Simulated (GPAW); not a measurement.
Runs of GPAW 26.7.0 on CoW3. The structure is cubic, space group Pm-3m (No. 221). The conventional cell has a = 3.907 Å, b = 3.907 Å, c = 3.907 Å, α = 90.00°, β = 90.00°, γ = 90.00°. W (site symmetry 4/mmm) has 8 W at 2.76 Å and 4 Co at 2.76 Å as nearest neighbours. Around Co (site symmetry m-3m) lie 12 W at 2.76 Å. The cell comes from a database or a generator and needn't be the stable form of this composition.

```tsv
task	level	potentials or basis	cell	k mesh	optimizer	fmax	max steps	convergence	band path	gap on the mesh (eV)	pressure (GPa)	moment (μB)	V0 of scaled cells (Å³/atom)	relaxed volume (Å³/atom)	B0 (GPa)
relaxation of cell and atoms	PBEsol	PAW data sets generated in the run's folder for this functional, pw	relaxed	5 × 5 × 5	BFGS	0.02 eV/Å	60	density=1e-05 forces=0.0001	-	none	0.0	0.93	-	14.36	-
relaxation of cell and atoms	PBEsol+D4	PAW data sets generated in the run's folder for this functional, pw	relaxed	5 × 5 × 5	BFGS	0.02 eV/Å	60	density=1e-05 forces=0.0001	-	none	0.0	0.88	-	(c)	-
equation of state	PBE	GPAW PAW data sets (gpaw-data 1.2.1), pw	as given	6 × 6 × 6	-	-	-	-	-	-	-	-	(a)	-	(d)
equation of state	PBEsol	PAW data sets generated in the run's folder for this functional, pw	as given	7 × 7 × 7	-	-	-	-	-	-	-	-	14.36	-	301
band structure	PBEsol	PAW data sets generated in the run's folder for this functional, pw	as given	6 × 6 × 6	-	-	-	-	GXMGRX,MR	-	(b)	0.33	-	-	-
relaxation of cell and atoms	PBEsol+D3	PAW data sets generated in the run's folder for this functional, pw	relaxed	5 × 5 × 5	BFGS	0.02 eV/Å	60	density=1e-05 forces=0.0001	-	none	-0.1	0.85	-	14.05	-
band structure	LDA	the program's PAW data sets (release 1.2.1) made for this functional, pw	as given	6 × 6 × 6	-	-	-	-	GXMGRX,MR	-	-17.0	0.08	-	-	-
relaxation of cell and atoms	PBEsol+D3(BJ)+ATM	PAW data sets generated in the run's folder for this functional, pw	relaxed	5 × 5 × 5	BFGS	0.02 eV/Å	60	density=1e-05 forces=0.0001	-	none	-0.1	0.85	-	14.08	-
```

Alike in all rows: spin collinear, ferromagnetic start; cutoff (eV) 600; smearing fermi-dirac 0.05 eV.

Question: Estimate the missing entries.

Answer: (a) 14.82; (b) -10.7; (c) 14.18; (d) 278.

Caveats: each step starts from the last one's moments, so a moment once lost doesn't come back (some runs); the real-space grid changes only in steps as the cell moves (some runs); pairwise dispersion overbinds metals, which lowers pressure and volume (some runs).

A k mesh can miss the band edges, and the runs leave out spin-orbit coupling on W.

A gap of «none» marks a metal or a gap under the smearing width.

Not every run made on this cell is shown here.

Timing: 8 timed runs behind this (inputs of 4 atoms) needed 3.9 to 17 min of wall time each (median 4.5 min), on one thread of Arm Neoverse V1 or Arm Neoverse V2. Of these: PBEsol cell relaxation, 3.9 min; PBEsol+D3 cell relaxation, 4.1 min; PBEsol+D4 cell relaxation, 4.1 min; LDA band structure, 5.8 min; PBE equation of state, 13 min; PBEsol equation of state, 17 min. This isn't a like-for-like benchmark. The hosts were shared with other jobs, which can slow a run.
